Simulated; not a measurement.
# In2Au: single points about a listed cell

Aim: see how energy, forces, stress and gap of In2Au answer to further strains and shifts, swapped elements. Nothing is relaxed unless a step says so.

Computed with an electronic-structure code (DFT PBE, scalar-relativistic, plane waves, PAW, unless a step's input says otherwise).

1 further run of the same task is left out (set aside as unsound or not needed).

**1. The system as given**

Symmetry: Fm-3m, No. 225, cubic system. Conventional cell: a = 6.502 Å, b = 6.502 Å, c = 6.502 Å, α = 90.00°, β = 90.00°, γ = 90.00°. In (site symmetry -43m) has 4 Au at 2.82 Å as nearest neighbours. Around Au (site symmetry m-3m) lie 8 In at 2.82 Å.

As a file:

```cif
data_structure
_symmetry_space_group_name_H-M 'Fm-3m'
_symmetry_Int_Tables_number 225
_cell_length_a 6.5020
_cell_length_b 6.5020
_cell_length_c 6.5020
_cell_angle_alpha 90.000
_cell_angle_beta 90.000
_cell_angle_gamma 90.000
_cell_volume 274.88
loop_
_atom_site_label
_atom_site_type_symbol
_atom_site_symmetry_multiplicity
_atom_site_Wyckoff_symbol
_atom_site_fract_x
_atom_site_fract_y
_atom_site_fract_z
_atom_site_occupancy
In1 In 8 c 0.25000 0.75000 0.75000 1
Au1 Au 4 a 0.00000 0.00000 0.00000 1
```

The structure comes from the Crystallography Open Database.

**2. A distortion that keeps the symmetry**

What differs from the listed cell: strain xx, yy, zz, yz, xz, xy = -1.8, -1.8, -1.8, +0.0, +0.0, +0.0 %.

The input, input.yaml:

```yaml
crystal:
  lattice:
    - [0.0, 3.19173427, 3.19173427]
    - [3.19173427, 0.0, 3.19173427]
    - [3.19173427, 3.19173427, 0.0]
  atoms:
    - { symbol: In, position: [0.25, 0.25, 0.25] }
    - { symbol: In, position: [0.75, 0.75, 0.75] }
    - { symbol: Au, position: [0.0, 0.0, 0.0] }
basis:
  ecutwfc: 420
kpoints:
  mp_grid: { grid: [12, 12, 12] }
hamiltonian:
  xc: pbe
scf:
  occupations: { method: gaussian, width: 0.1 }
output:
  forces: true
  stress: true
  eigenvalues: true
```

Launch:

```
dft run input.yaml --threads 1 --pin off --max-ram 1331MiB --backend cpu --events-out ev --progress --plain --runs-dir out
```

Standard output (excerpt; [...] marks lines left out):

```text
Warning: RAYON_NUM_THREADS=1 ignored (pool sized by the plan → 1); use --threads N
[...]
Pseudopotentials: kind: paw
Pseudopotential: In, paw, valence charge 13, recommended cutoff 420 eV (normal), In.paw
Pseudopotential: Au, paw, valence charge 19, recommended cutoff 420 eV (normal), Au.paw
Functional definition: PBE
[...]
Crystal: 3 atoms, lattice volume = 65.029 Å³
Basis set: ecut = 420 eV, 1243 PW (Γ), exchange–correlation on 64×64×64 points (8 copies of the dense FFT grid, shifted against one another)
Bands: 27, of which v1, the nominal top of the filled ones, is band 23 counted from 1 (22 counted from 0)
Symmetry: 48 space group operations
Space group: Fm-3m (ITA 225), of the structure as read, at distance tolerance 4.0e-5 Å
k-points: 72 of 1728
[...]
SCF iter   1: F=—  HF=-24345.454721 eV  |F-HF|=—  |Δ(HF+E_count)|=         —  Δρ=1.40e-3  dr2=1.95e-3  ethr=1.77e-3  ⟨swp⟩=5.9  Hψ=7870  notcnv=0
[...]
SCF iter   7: F=-24345.455649 eV  HF=-24345.455649 eV  |F-HF|=3.34e-9  |Δ(HF+E_count)|=   3.11e-8  Δρ=3.78e-6  dr2=1.17e-8  ethr=2.22e-10  ⟨swp⟩=5.7  Hψ=7828  notcnv=0
[...]
SCF converged after 7 iterations
Free energy (F): -24345.455649 eV
[...]
E sigma→0 (E₀):  -24345.453058 eV
Entropy (-TS):   -0.005181 eV (-1.727 meV/atom)
Fermi energy:    14.073438 eV
[...]
--- Forces (eV/Å), atoms counted from 1 ---
  atom   1  In    -0.00000000    -0.00000000     0.00000000
  atom   2  In    -0.00000000    -0.00000000    -0.00000000
  atom   3  Au    -0.00000000    -0.00000000    -0.00000000
[...]
--- Stress (GPa, compression-positive) ---
       11.170209      -0.000000       0.000000
        0.000000      11.170209       0.000000
       -0.000000       0.000000      11.170209
  P = ⅓ Tr σ = 11.1702 GPa (111.702 kbar)
--- Band table (eV; the first three rows and the last of 72) ---
  k-point 0: bands = ["-92.6851", "-44.1091", "-44.1091", "-44.1091", "-1.0881", "-1.0881", "-0.9090", "-0.9090", "-0.9090", "-0.5863", "-0.5863", "-0.5863", "-0.3504", "-0.3504", "3.5225", "8.0254", "8.0254", "8.0254", "8.9659", "8.9659", "14.6360", "17.2462", "17.2462", "17.2462", [...]
[...]
```

Wall time 11 s (1 thread of an x86-64 CPU, shared host); peak memory 0.43 GiB.

**3. One element swapped, cell strained: In → Al, first probe**

The change: Al takes all sites of In, and lengths are scaled by 0.940 as a first guess of the size; strain xx, yy, zz, yz, xz, xy = -3.9, -3.9, -3.9, +0.0, +0.0, +0.0 %.

The input, input.yaml:

```yaml
crystal:
  lattice:
    - [0.0, 2.9361165926, 2.9361165926]
    - [2.9361165926, 0.0, 2.9361165926]
    - [2.9361165926, 2.9361165926, 0.0]
  atoms:
    - { symbol: Al, position: [0.25, 0.25, 0.25] }
    - { symbol: Al, position: [0.75, 0.75, 0.75] }
    - { symbol: Au, position: [0.0, 0.0, 0.0] }
basis:
  ecutwfc: 420
kpoints:
  mp_grid: { grid: [6, 6, 6] }
hamiltonian:
  xc: pbe
scf:
  occupations: { method: gaussian, width: 0.1 }
output:
  forces: true
  stress: true
  eigenvalues: true
```

Launch:

```
dft run input.yaml --threads 1 --pin off --max-ram 1331MiB --backend cpu --events-out ev --progress --plain --runs-dir out
```

Standard output (excerpt; [...] marks lines left out):

```text
Warning: RAYON_NUM_THREADS=1 ignored (pool sized by the plan → 1); use --threads N
[...]
[... 1 set-up line as earlier in the session ...]
Pseudopotential: Al, paw, valence charge 3, recommended cutoff 420 eV (normal), Al.paw
[... 2 set-up lines as earlier in the session ...]
[...]
Crystal: 3 atoms, lattice volume = 50.623 Å³
Basis set: ecut = 420 eV, 965 PW (Γ), exchange–correlation on 60×60×60 points (8 copies of the dense FFT grid, shifted against one another)
Bands: 17, of which v1, the nominal top of the filled ones, is band 13 counted from 1 (12 counted from 0)
[... 1 set-up line as earlier in the session ...]
Space group: Fm-3m (ITA 225), of the structure as read, at distance tolerance 3.7e-5 Å
k-points: 16 of 216
[...]
SCF iter   1: F=—  HF=-14225.458481 eV  |F-HF|=—  |Δ(HF+E_count)|=         —  Δρ=1.78e-3  dr2=1.24e-3  ethr=1.77e-3  ⟨swp⟩=5.2  Hψ=1371  notcnv=0
[...]
SCF iter   6: F=-14225.459141 eV  HF=-14225.459141 eV  |F-HF|=1.46e-9  |Δ(HF+E_count)|=   6.97e-8  Δρ=1.35e-6  dr2=6.65e-10  ethr=4.00e-10  ⟨swp⟩=5.9  Hψ=1120  notcnv=0
[...]
SCF converged after 6 iterations
Free energy (F): -14225.459141 eV
[...]
E sigma→0 (E₀):  -14225.455998 eV
Entropy (-TS):   -0.006286 eV (-2.095 meV/atom)
Fermi energy:    12.212327 eV
[...]
--- Forces (eV/Å), atoms counted from 1 ---
  atom   1  Al     0.00000000    -0.00000000     0.00000000
  atom   2  Al     0.00000000     0.00000000     0.00000000
  atom   3  Au    -0.00000000    -0.00000000    -0.00000000
[...]
--- Stress (GPa, compression-positive) ---
       12.517821      -0.000000      -0.000000
       -0.000000      12.517821       0.000000
       -0.000000      -0.000000      12.517821
  P = ⅓ Tr σ = 12.5178 GPa (125.178 kbar)
--- Band table (eV; the first three rows and the last of 16) ---
  k-point 0: bands = ["-95.1505", "-46.5467", "-46.5467", "-46.5467", "1.2370", "5.3068", "5.3068", "5.3068", "6.3337", "6.3337", "14.9870", "15.2359", "15.2359", "15.2359", "16.4873", "16.4873", "16.4873"]
[...]
```

It took 2.1 s on 1 thread of an x86-64 CPU, shared host; peak memory 0.32 GiB.

**4. Substitution of an element, cell strained: In → Al**

input.yaml: that of step 3 with these lines changed.

```diff
@@ -12,3 +12,3 @@
 kpoints:
-  mp_grid: { grid: [6, 6, 6] }
+  mp_grid: { grid: [12, 12, 12] }
 hamiltonian:
```

Launch:

```
dft run input.yaml --threads 1 --pin off --max-ram 1331MiB --backend cpu --events-out ev --progress --plain --runs-dir out
```

Standard output (excerpt; [...] marks lines left out):

```text
Warning: RAYON_NUM_THREADS=1 ignored (pool sized by the plan → 1); use --threads N
[...]
[... 4 set-up lines as earlier in the session ...]
[...]
Crystal: 3 atoms, lattice volume = 50.623 Å³
Basis set: ecut = 420 eV, 965 PW (Γ), exchange–correlation on 60×60×60 points (8 copies of the dense FFT grid, shifted against one another)
Bands: 17, of which v1, the nominal top of the filled ones, is band 13 counted from 1 (12 counted from 0)
[... 2 set-up lines as earlier in the session ...]
k-points: 72 of 1728
[...]
SCF iter   1: F=—  HF=-14225.457904 eV  |F-HF|=—  |Δ(HF+E_count)|=         —  Δρ=1.64e-3  dr2=1.07e-3  ethr=1.77e-3  ⟨swp⟩=5.2  Hψ=6209  notcnv=0
[...]
SCF iter   7: F=-14225.458587 eV  HF=-14225.458587 eV  |F-HF|=2.83e-9  |Δ(HF+E_count)|=   8.12e-9  Δρ=3.30e-6  dr2=4.46e-9  ethr=4.00e-10  ⟨swp⟩=4.7  Hψ=4711  notcnv=0
[...]
SCF converged after 7 iterations
Free energy (F): -14225.458587 eV
[...]
E sigma→0 (E₀):  -14225.456138 eV
Entropy (-TS):   -0.004898 eV (-1.633 meV/atom)
Fermi energy:    12.286203 eV
[...]
--- Forces (eV/Å), atoms counted from 1 ---
  atom   1  Al    -0.00000000     0.00000000     0.00000000
  atom   2  Al    -0.00000000    -0.00000000    -0.00000000
  atom   3  Au    -0.00000000     0.00000000     0.00000000
[...]
--- Stress (GPa, compression-positive) ---
       12.468987      -0.000000       0.000000
        0.000000      12.468987      -0.000000
        0.000000      -0.000000      12.468987
  P = ⅓ Tr σ = 12.4690 GPa (124.690 kbar)
--- Band table (eV; the first three rows and the last of 72) ---
  k-point 0: bands = ["-95.1570", "-46.5522", "-46.5522", "-46.5522", "1.2379", "5.3047", "5.3047", "5.3047", "6.3315", "6.3315", "14.9892", "15.2366", "15.2366", "15.2366", "16.4874", "16.4874", "16.4874"]
[...]
```

It took 5.9 s on 1 thread of an x86-64 CPU, shared host; peak memory 0.37 GiB.

**5. All points side by side**

| step | case | energy (meV/atom) | pressure (GPa) | largest force (eV/Å) | gap on the mesh (eV) |
| --- | --- | --- | --- | --- | --- |
| 2 | a distortion that keeps the symmetry | +0.0 | 11.2 | 0.00 | 0.00 |
| 4 | substitution of an element, cell strained: In → Al | n/a | 12.5 | 0.00 | 0.00 |

Energies are counted from step 2, with the smearing taken to zero. Other atoms or functionals have another zero of energy (n/a). A gap of 0.00 means none on the mesh at this level.

Spin-orbit coupling is left out for Au.
